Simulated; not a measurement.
# CH₅NSSi: single points with varied inputs

How do the results and run time of CH₅NSSi respond when the settings are drawn wide?

Computed with an electronic-structure code, Gaussian basis. Level: the settings change from run to run.

**1. The relaxed structure**

An earlier PBE0-D4 in a triple-zeta def2 set relaxation fixed the geometry.

SMILES `N=C([SiH3])S`, 9 atoms, charge 0, spin multiplicity 1.

Atoms are counted from 1 here; the program's logs count them from 0.

Bond lengths: N1–C2 1.266 Å, N1–H5 1.023 Å, C2–Si3 1.894 Å, C2–S4 1.778 Å, Si3–H6 1.486 Å, Si3–H7 1.479 Å, Si3–H8 1.487 Å, S4–H9 1.343 Å. Angles: C2–N1–H5 113.7°, N1–C2–Si3 118.6°, N1–C2–S4 123.2°, Si3–C2–S4 118.2°, C2–Si3–H6 108.3°, C2–Si3–H7 109.4°, C2–Si3–H8 108.5°, H6–Si3–H7 111.1°, H6–Si3–H8 108.3°, H7–Si3–H8 111.1°, C2–S4–H9 97.5°.

**2. PBE/6-31++G****

Options: atoms shaken by 0.08 Å, finite nuclei, D3(BJ) with three-body dispersion.

File in.yaml:

```yaml
crystal:
  periodic: [false, false, false]
  atoms:
    - {symbol: N, position_ang: [-0.356849, 0.592080, -1.647743]}
    - {symbol: C, position_ang: [-0.562192, 0.194685, -0.520526]}
    - {symbol: Si, position_ang: [0.985230, -0.483271, 0.488822]}
    - {symbol: S, position_ang: [-2.055571, 0.500372, 0.223000]}
    - {symbol: H, position_ang: [-1.190303, 0.892953, -2.352645]}
    - {symbol: H, position_ang: [1.317998, 0.592603, 1.475444]}
    - {symbol: H, position_ang: [2.209007, -0.531912, -0.385448]}
    - {symbol: H, position_ang: [0.621816, -1.619419, 1.304046]}
    - {symbol: H, position_ang: [-1.691875, -0.061105, 1.342724]}
basis:
  gaussian: {orbitals: "6-31++G**", nuclear_model: gaussian}
hamiltonian: {xc: {name: PBE}, dispersion: d3bjatm}
```

The run is started by

```sh
$ dft run in.yaml --threads 2 --pin off --events-out ev --progress --plain --max-ram 4352MiB
```

What it wrote:

```text
Functional definition: PBE
  name "PBE"
  cite "Perdew, Burke & Ernzerhof, Phys. Rev. Lett. 77, 3865 (1996) doi:10.1103/PhysRevLett.77.3865"
  parent pbe
  parameter kappa = 0.804
  parameter beta = 0.06672455060314922
  exchange = pbe_x(kappa = kappa, mu = beta*pi^2/3)
  correlation = pbe_c(beta = beta)
1180 factors; their error is unknown
mean field evaluation 1: about -21291.0227 eV, gradient 8.2e1 eV
mean field evaluation 2: about -21104.7692 eV, gradient 2.0e2 eV
mean field evaluation 4: about -21304.9507 eV, gradient 2.7e1 eV
mean field evaluation 8: about -21307.1467 eV, gradient 1.9e-1 eV
mean field evaluation 16: about -21307.0877 eV, gradient 1.2e-4 eV
mean field -21307.08774491 eV, -783.0210321626 hartree, gradient 3.9e-5 eV, S^2 0.000000; 0 other end points of the search recorded, 0 dependent functions left out
reference -21307.08783066 eV, -783.0210353140 hartree; 24, 24 occupied and 90, 90 virtual orbitals, 1180 factors
Total energy: -21307.30642788 eV, -783.0290686136 hartree
```

Wall time 1.5 s (2 threads of AMD EPYC 7B13, shared host); peak memory 0.42 GiB.

**3. wB97/def2-TZVPP**

Options: charge +1, multiplicity 2, restricted open-shell orbitals.

File in.yaml:

```yaml
crystal:
  periodic: [false, false, false]
  atoms:
    - {symbol: N, position_ang: [-0.178149, 0.509360, -1.764096]}
    - {symbol: C, position_ang: [-0.391699, 0.225131, -0.548773]}
    - {symbol: Si, position_ang: [1.060444, -0.370696, 0.511229]}
    - {symbol: S, position_ang: [-1.979512, 0.412389, 0.229438]}
    - {symbol: H, position_ang: [-1.008113, 0.843316, -2.259571]}
    - {symbol: H, position_ang: [1.414466, 0.710869, 1.466197]}
    - {symbol: H, position_ang: [2.204686, -0.704137, -0.364728]}
    - {symbol: H, position_ang: [0.620032, -1.556685, 1.292893]}
    - {symbol: H, position_ang: [-1.653556, -0.115845, 1.420311]}
basis:
  gaussian: {orbitals: def2-TZVPP}
total_charge: 1
magnetization: {spin_polarized: false, initial_magnetization: 1}
hamiltonian: {xc: {name: wB97}}
```

Launched as before.

What it wrote (excerpt; [...] marks lines left out):

```text
Functional definition: wB97
  name "wB97"
  cite "Chai & Head-Gordon, J. Chem. Phys. 128, 084106 (2008) doi:10.1063/1.2834918"
  cite "Becke, J. Chem. Phys. 107, 8554 (1997) doi:10.1063/1.475007"
[...]
  # The coefficients of nought are those of the uniform gas.
[...]
      + integral(e_c_pw_opposite_spin*poly(b97_u_opposite, 1, cos1, cos2, cos3, cos4))
1202 factors; their error is unknown
375 factors; integrals over basis functions are off by at most 2.7e-5 eV
[...]
mean field -21311.49848949 eV, -783.1831240364 hartree, gradient 1.8e-5 eV, S^2 0.750000; 2 other end points of the search recorded, 0 dependent functions left out
reference -21311.49847894 eV, -783.1831236487 hartree; 24, 23 occupied and 192, 193 virtual orbitals, 1202 factors
Total energy: -21311.49847894 eV, -783.1831236487 hartree
```

Run time: 32 s. Hardware: 2 threads of AMD EPYC 7B13, shared host; peak memory 0.81 GiB.

**4. B2GP-PLYP/def2-TZVP**

in.yaml: that of step 3 with these lines changed.

```diff
@@ -13,5 +13,4 @@
 basis:
-  gaussian: {orbitals: def2-TZVPP}
-total_charge: 1
-magnetization: {spin_polarized: false, initial_magnetization: 1}
-hamiltonian: {xc: {name: wB97}}
+  gaussian: {orbitals: def2-TZVP}
+hamiltonian: {xc: {name: B2GP-PLYP}}
+output: {forces: true}
```

Same command.

What it wrote (excerpt; [...] marks lines left out):

```text
Functional definition: B2GP-PLYP
  name "B2GP-PLYP"
  cite "Karton, Tarnopolsky, Lamère, Schatz & Martin, J. Phys. Chem. A 112, 12868 (2008) doi:10.1021/jp801805p"
  cite "Becke, Phys. Rev. A 38, 3098 (1988) doi:10.1103/PhysRevA.38.3098"
  cite "Lee, Yang & Parr, Phys. Rev. B 37, 785 (1988) doi:10.1103/PhysRevB.37.785"
[...]
1085 factors; integrals over basis functions are off by at most 1.1e-3 eV
[...]
mean field -21302.90855595 eV, -782.8674498013 hartree, gradient 3.8e-6 eV, S^2 0.000000; 0 other end points of the search recorded, 0 dependent functions left out
12 core orbitals not correlated: weight in the atoms' cores, before any rotation towards them, 1.000 or more for the frozen orbitals, at most 0.000 for the correlated occupied ones
reference -21302.90867825 eV, -782.8674542955 hartree; 12, 12 occupied and 142, 142 virtual orbitals, 1085 factors
second order -20.56847078 eV of doubles, -0.00000000 eV of singles
[...]
Total energy: -21310.31332773 eV, -783.1395701449 hartree
Atom 0 at    -0.178149     0.509360    -1.764096 Å, force     0.019226     0.094424    -0.374121 eV/Å
Atom 1 at    -0.391699     0.225131    -0.548773 Å, force     0.072230    -0.110660     0.323069 eV/Å
Atom 2 at     1.060444    -0.370696     0.511229 Å, force     0.163174    -0.053463     0.093541 eV/Å
Atom 3 at    -1.979512     0.412389     0.229438 Å, force    -0.105384    -0.030638     0.165416 eV/Å
Atom 4 at    -1.008113     0.843316    -2.259571 Å, force     0.025307    -0.008466     0.018675 eV/Å
Atom 5 at     1.414466     0.710869     1.466197 Å, force    -0.039339    -0.125722    -0.112142 eV/Å
Atom 6 at     2.204686    -0.704137    -0.364728 Å, force    -0.135610     0.038446     0.106220 eV/Å
Atom 7 at     0.620032    -1.556685     1.292893 Å, force     0.052550     0.137885    -0.096459 eV/Å
Atom 8 at    -1.653556    -0.115845     1.420311 Å, force    -0.052154     0.058194    -0.124198 eV/Å
Dipole moment:    -0.110280    -0.069959     0.293937 e Å
```

It took 10 s on 2 threads of AMD EPYC 7B13, shared host; peak memory 0.54 GiB.

Largest force 0.386 eV/Å, dipole 1.54 D.

**5. wB97X-V/def2-SVPD**

Options: multiplicity 3, atoms shaken by 0.15 Å.

File in.yaml:

```yaml
crystal:
  periodic: [false, false, false]
  atoms:
    - {symbol: N, position_ang: [0.085492, 0.369150, -1.816073]}
    - {symbol: C, position_ang: [-0.280257, 0.119149, -0.310788]}
    - {symbol: Si, position_ang: [0.890429, -0.367827, 0.532246]}
    - {symbol: S, position_ang: [-1.700603, 0.452260, 0.304520]}
    - {symbol: H, position_ang: [-0.924072, 0.537451, -2.238888]}
    - {symbol: H, position_ang: [1.270009, 0.858435, 1.302494]}
    - {symbol: H, position_ang: [2.333540, -0.910561, -0.434839]}
    - {symbol: H, position_ang: [0.750674, -1.516857, 1.242259]}
    - {symbol: H, position_ang: [-1.258581, 0.063788, 1.532665]}
basis:
  gaussian: {orbitals: def2-SVPD}
magnetization: {spin_polarized: true, initial_magnetization: 2}
hamiltonian: {xc: {name: wB97X-V}}
```

The command is unchanged.

What it wrote (excerpt; [...] marks lines left out):

```text
Functional definition: wB97X-V
  name "wB97X-V"
  cite "Mardirossian & Head-Gordon, Phys. Chem. Chem. Phys. 16, 9904 (2014) doi:10.1039/C3CP54374A"
  cite "Becke, J. Chem. Phys. 107, 8554 (1997) doi:10.1063/1.475007"
  cite "Vydrov & Van Voorhis, J. Chem. Phys. 133, 244103 (2010) doi:10.1063/1.3521275"
[...]
      + integral(e_c_pw_opposite_spin*poly(b97_u_opposite, cos0, cos1)) + vv10(b, c)
1176 factors; their error is unknown
486 factors; integrals over basis functions are off by at most 1.5e-5 eV
[...]
mean field -21302.30033460 eV, -782.8450980789 hartree, gradient 7.7e-5 eV, S^2 2.008286; 0 other end points of the search recorded, 0 dependent functions left out
reference -21302.30033245 eV, -782.8450979997 hartree; 25, 23 occupied and 106, 108 virtual orbitals, 1176 factors
Total energy: -21302.30033245 eV, -782.8450979997 hartree
```

Run time: 12 s. Hardware: 2 threads of AMD EPYC 7B13, shared host; peak memory 0.63 GiB.

⟨S²⟩ 2.008.

**6. r2SCAN50/aug-cc-pVDZ**

This run has multiplicity 3, D3(BJ) dispersion, relativity set to none.

File in.yaml:

```yaml
crystal:
  periodic: [false, false, false]
  atoms:
    - {symbol: N, position_ang: [-0.178149, 0.509360, -1.764096]}
    - {symbol: C, position_ang: [-0.391699, 0.225131, -0.548773]}
    - {symbol: Si, position_ang: [1.060444, -0.370696, 0.511229]}
    - {symbol: S, position_ang: [-1.979512, 0.412389, 0.229438]}
    - {symbol: H, position_ang: [-1.008113, 0.843316, -2.259571]}
    - {symbol: H, position_ang: [1.414466, 0.710869, 1.466197]}
    - {symbol: H, position_ang: [2.204686, -0.704137, -0.364728]}
    - {symbol: H, position_ang: [0.620032, -1.556685, 1.292893]}
    - {symbol: H, position_ang: [-1.653556, -0.115845, 1.420311]}
basis:
  gaussian: {orbitals: aug-cc-pVDZ}
magnetization: {spin_polarized: true, initial_magnetization: 2}
hamiltonian: {xc: {name: r2SCAN50}, dispersion: d3bj, pseudopotentials: {relativity: none}}
```

The command is unchanged.

What it wrote (excerpt; [...] marks lines left out):

```text
Warning: the engine holds no damping parameters fitted to this dispersion correction and functional, so the run takes those fitted to r2scan50 beside the three-body term, which d3bj leaves out (hamiltonian.dispersion, under Limitations)
Functional definition: r2SCAN50
  name "r2SCAN50"
  cite "Bursch, Neugebauer, Ehlert & Grimme, J. Chem. Phys. 156, 134105 (2022) doi:10.1063/5.0086040"
  cite "Furness, Kaplan, Ning, Perdew & Sun, J. Phys. Chem. Lett. 11, 8208 (2020) doi:10.1021/acs.jpclett.0c02405"
  cite "Furness, Kaplan, Ning, Perdew & Sun, J. Phys. Chem. Lett. 11, 9248 (2020) doi:10.1021/acs.jpclett.0c03077"
  parent r2scan
[...]
1619 factors; their error is unknown
[...]
mean field -21313.02343190 eV, -783.2391646362 hartree, gradient 7.5e-6 eV, S^2 2.019056; 2 other end points of the search recorded, 0 dependent functions left out
reference -21313.02345757 eV, -783.2391655794 hartree; 25, 23 occupied and 120, 122 virtual orbitals, 1619 factors
Total energy: -21313.10403225 eV, -783.2421266446 hartree
```

It took 35 s on 2 threads of AMD EPYC 7B13, shared host; peak memory 0.8 GiB.

⟨S²⟩ 2.019.

**7. wB97/6-31G**

This run has finite nuclei.

in.yaml: that of step 6 with these lines changed.

```diff
@@ -13,4 +13,3 @@
 basis:
-  gaussian: {orbitals: aug-cc-pVDZ}
-magnetization: {spin_polarized: true, initial_magnetization: 2}
-hamiltonian: {xc: {name: r2SCAN50}, dispersion: d3bj, pseudopotentials: {relativity: none}}
+  gaussian: {orbitals: 6-31G, nuclear_model: gaussian}
+hamiltonian: {xc: {name: wB97}}
```

Same command.

What it wrote (excerpt; [...] marks lines left out):

```text
Functional definition: wB97
  name "wB97"
  cite "Chai & Head-Gordon, J. Chem. Phys. 128, 084106 (2008) doi:10.1063/1.2834918"
  cite "Becke, J. Chem. Phys. 107, 8554 (1997) doi:10.1063/1.475007"
[...]
  # The coefficients of nought are those of the uniform gas.
[...]
      + integral(e_c_pw_opposite_spin*poly(b97_u_opposite, 1, cos1, cos2, cos3, cos4))
699 factors; integrals over basis functions are off by at most 2.6e-4 eV
316 factors; integrals over basis functions are off by at most 1.4e-5 eV
[...]
mean field -21315.46960802 eV, -783.3290599504 hartree, gradient 3.4e-5 eV, S^2 0.000000; 0 other end points of the search recorded, 0 dependent functions left out
reference -21315.46959951 eV, -783.3290596377 hartree; 24, 24 occupied and 30, 30 virtual orbitals, 699 factors
Total energy: -21315.46959951 eV, -783.3290596377 hartree
```

It took 1.8 s on 2 threads of AMD EPYC 7B13, shared host; peak memory 0.42 GiB.

**8. r2SCAN0/x2c-TZVPPall**

Options: D3(BJ) with three-body dispersion.

in.yaml: that of step 7 with these lines changed.

```diff
@@ -13,3 +13,3 @@
 basis:
-  gaussian: {orbitals: 6-31G, nuclear_model: gaussian}
-hamiltonian: {xc: {name: wB97}}
+  gaussian: {orbitals: x2c-TZVPPall}
+hamiltonian: {xc: {name: r2SCAN0}, dispersion: d3bjatm}
```

Launched as before.

What it wrote (excerpt; [...] marks lines left out):

```text
Functional definition: r2SCAN0
  name "r2SCAN0"
  cite "Bursch, Neugebauer, Ehlert & Grimme, J. Chem. Phys. 156, 134105 (2022) doi:10.1063/5.0086040"
  cite "Furness, Kaplan, Ning, Perdew & Sun, J. Phys. Chem. Lett. 11, 8208 (2020) doi:10.1021/acs.jpclett.0c02405"
  cite "Furness, Kaplan, Ning, Perdew & Sun, J. Phys. Chem. Lett. 11, 9248 (2020) doi:10.1021/acs.jpclett.0c03077"
  parent r2scan
[...]
1239 factors; their error is unknown
[...]
mean field -21366.00502895 eV, -785.1862024156 hartree, gradient 4.2e-5 eV, S^2 0.000000; 0 other end points of the search recorded, 0 dependent functions left out
reference -21366.00503821 eV, -785.1862027559 hartree; 24, 24 occupied and 192, 192 virtual orbitals, 1239 factors
Total energy: -21366.07672215 eV, -785.1888370920 hartree
Relativity: scalar
```

Run time: 4.6 s. Hardware: 2 threads of AMD EPYC 7B13, shared host; peak memory 0.42 GiB.

**9. B2GP-PLYP/6-31++G****

This run has multiplicity 3, high accuracy.

in.yaml: that of step 8 with these lines changed.

```diff
@@ -13,3 +13,6 @@
 basis:
-  gaussian: {orbitals: x2c-TZVPPall}
-hamiltonian: {xc: {name: r2SCAN0}, dispersion: d3bjatm}
+  gaussian: {orbitals: "6-31++G**"}
+magnetization: {spin_polarized: true, initial_magnetization: 2}
+hamiltonian: {xc: {name: B2GP-PLYP}}
+accuracy: high
+output: {forces: true}
```

Same command.

What it wrote (excerpt; [...] marks lines left out):

```text
Functional definition: B2GP-PLYP
  name "B2GP-PLYP"
  cite "Karton, Tarnopolsky, Lamère, Schatz & Martin, J. Phys. Chem. A 112, 12868 (2008) doi:10.1021/jp801805p"
  cite "Becke, Phys. Rev. A 38, 3098 (1988) doi:10.1103/PhysRevA.38.3098"
  cite "Lee, Yang & Parr, Phys. Rev. B 37, 785 (1988) doi:10.1103/PhysRevB.37.785"
[...]
2415 factors; integrals over basis functions are off by at most 4.1e-9 eV
[...]
mean field -21296.57375216 eV, -782.6346500558 hartree, gradient 2.0e-8 eV, S^2 2.016423; 3 other end points of the search recorded, 0 dependent functions left out
12 core orbitals not correlated: weight in the atoms' cores, before any rotation towards them, 1.000 or more for the frozen orbitals, at most 0.000 for the correlated occupied ones
reference -21296.57377295 eV, -782.6346508197 hartree; 13, 11 occupied and 89, 91 virtual orbitals, 2415 factors
second order -15.58403253 eV of doubles, -0.00000000 eV of singles
[...]
Total energy: -21302.18402466 eV, -782.8408237673 hartree
Atom 0 at    -0.178149     0.509360    -1.764096 Å, force    -3.480141    -0.118099    -2.590964 eV/Å
Atom 1 at    -0.391699     0.225131    -0.548773 Å, force     2.831000    -1.454312     4.318672 eV/Å
Atom 2 at     1.060444    -0.370696     0.511229 Å, force    -0.524396     0.728030    -0.071124 eV/Å
Atom 3 at    -1.979512     0.412389     0.229438 Å, force    -0.618390     0.033718    -0.041584 eV/Å
Atom 4 at    -1.008113     0.843316    -2.259571 Å, force     1.600544     1.061303    -1.463995 eV/Å
Atom 5 at     1.414466     0.710869     1.466197 Å, force     0.228679    -0.217645     0.112803 eV/Å
Atom 6 at     2.204686    -0.704137    -0.364728 Å, force    -0.104999     0.033393     0.066465 eV/Å
Atom 7 at     0.620032    -1.556685     1.292893 Å, force     0.040679     0.097759    -0.035698 eV/Å
Atom 8 at    -1.653556    -0.115845     1.420311 Å, force     0.027024    -0.164148    -0.294574 eV/Å
Dipole moment:    -0.075620     0.048926     0.074790 e Å
```

Run time: 62 s. Hardware: 2 threads of AMD EPYC 7B13, shared host; peak memory 0.94 GiB.

Largest force 5.365 eV/Å, dipole 0.56 D, ⟨S²⟩ 2.016.

**10. B2PLYP/def2-SVP**

Options: unrestricted orbitals.

in.yaml: that of step 9 with these lines changed.

```diff
@@ -13,6 +13,5 @@
 basis:
-  gaussian: {orbitals: "6-31++G**"}
-magnetization: {spin_polarized: true, initial_magnetization: 2}
-hamiltonian: {xc: {name: B2GP-PLYP}}
-accuracy: high
+  gaussian: {orbitals: def2-SVP}
+magnetization: {spin_polarized: true, initial_magnetization: 0}
+hamiltonian: {xc: {name: B2PLYP}}
 output: {forces: true}
```

Launched as before.

What it wrote (excerpt; [...] marks lines left out):

```text
Functional definition: B2PLYP
  name "B2PLYP"
  cite "Grimme, J. Chem. Phys. 124, 034108 (2006) doi:10.1063/1.2148954"
  cite "Becke, Phys. Rev. A 38, 3098 (1988) doi:10.1103/PhysRevA.38.3098"
  cite "Lee, Yang & Parr, Phys. Rev. B 37, 785 (1988) doi:10.1103/PhysRevB.37.785"
[...]
871 factors; integrals over basis functions are off by at most 1.2e-3 eV
[...]
mean field -21297.78870578 eV, -782.6792987777 hartree, gradient 3.5e-6 eV, S^2 0.000000; 0 other end points of the search recorded, 0 dependent functions left out
12 core orbitals not correlated: weight in the atoms' cores, before any rotation towards them, 1.000 or more for the frozen orbitals, at most 0.000 for the correlated occupied ones
reference -21297.78886032 eV, -782.6793044570 hartree; 12, 12 occupied and 65, 65 virtual orbitals, 871 factors
second order -17.96532423 eV of doubles, -0.00000000 eV of singles
[...]
Total energy: -21302.63949786 eV, -782.8575620989 hartree
Atom 0 at    -0.178149     0.509360    -1.764096 Å, force     0.433127     0.095711    -0.697602 eV/Å
Atom 1 at    -0.391699     0.225131    -0.548773 Å, force    -0.002989    -0.172059     0.464542 eV/Å
Atom 2 at     1.060444    -0.370696     0.511229 Å, force     0.182770    -0.040712     0.046918 eV/Å
Atom 3 at    -1.979512     0.412389     0.229438 Å, force    -0.455982     0.107359     0.106081 eV/Å
Atom 4 at    -1.008113     0.843316    -2.259571 Å, force    -0.220910     0.078059    -0.074179 eV/Å
Atom 5 at     1.414466     0.710869     1.466197 Å, force     0.028436     0.000171     0.019813 eV/Å
Atom 6 at     2.204686    -0.704137    -0.364728 Å, force     0.020838    -0.011424     0.021384 eV/Å
Atom 7 at     0.620032    -1.556685     1.292893 Å, force     0.016288    -0.011971     0.014664 eV/Å
Atom 8 at    -1.653556    -0.115845     1.420311 Å, force    -0.001577    -0.045133     0.098379 eV/Å
Dipole moment:    -0.120426    -0.064647     0.279895 e Å
```

It took 6 s on 2 threads of AMD EPYC 7B13, shared host; peak memory 0.42 GiB.

Largest force 0.827 eV/Å, dipole 1.50 D, ⟨S²⟩ 0.000.

**11. The runs in one table**

```csv
level,charge,multiplicity,geometry,functions,energy (eV),time
PBE/6-31++G**,0,1,shaken,114,-21307.306,1.5 s
wB97/def2-TZVPP,1,2,relaxed,216,-21311.498,32 s
B2GP-PLYP/def2-TZVP,0,1,relaxed,166,-21310.313,10 s
wB97X-V/def2-SVPD,0,3,shaken,131,-21302.300,12 s
r2SCAN50/aug-cc-pVDZ,0,3,relaxed,145,-21313.104,35 s
wB97/6-31G,0,1,relaxed,54,-21315.470,1.8 s
r2SCAN0/x2c-TZVPPall,0,1,relaxed,216,-21366.077,4.6 s
B2GP-PLYP/6-31++G**,0,3,relaxed,114,-21302.184,62 s
B2PLYP/def2-SVP,0,1,relaxed,89,-21302.639,6 s
```

**12. What came out**

| quantity | value |
| --- | --- |
| runs | 9 |
| quickest | PBE/6-31++G**, 1.5 s |
| slowest | B2GP-PLYP/6-31++G**, 62 s |
| spread of total energies, same state and geometry | 63.4 eV |
| dipole, same state and geometry | 1.50 to 1.54 D |

In words: B2GP-PLYP/6-31++G** took 42 times as long as PBE/6-31++G**. The jobs differ in tasks and options as well as level. Total energies at one charge and spin differ by 63 eV between levels, so only differences within one level mean anything. Some of these runs are scalar-relativistic and others not, which shifts the totals of all-electron atoms past neon by eV; core potentials, where a basis has them, take the core out of the total altogether. At the PBE0-D4/def2-TZVP geometry and in the same state, runs without warnings or point charges leave forces up to 0.83 eV/Å (B2PLYP/def2-SVP).
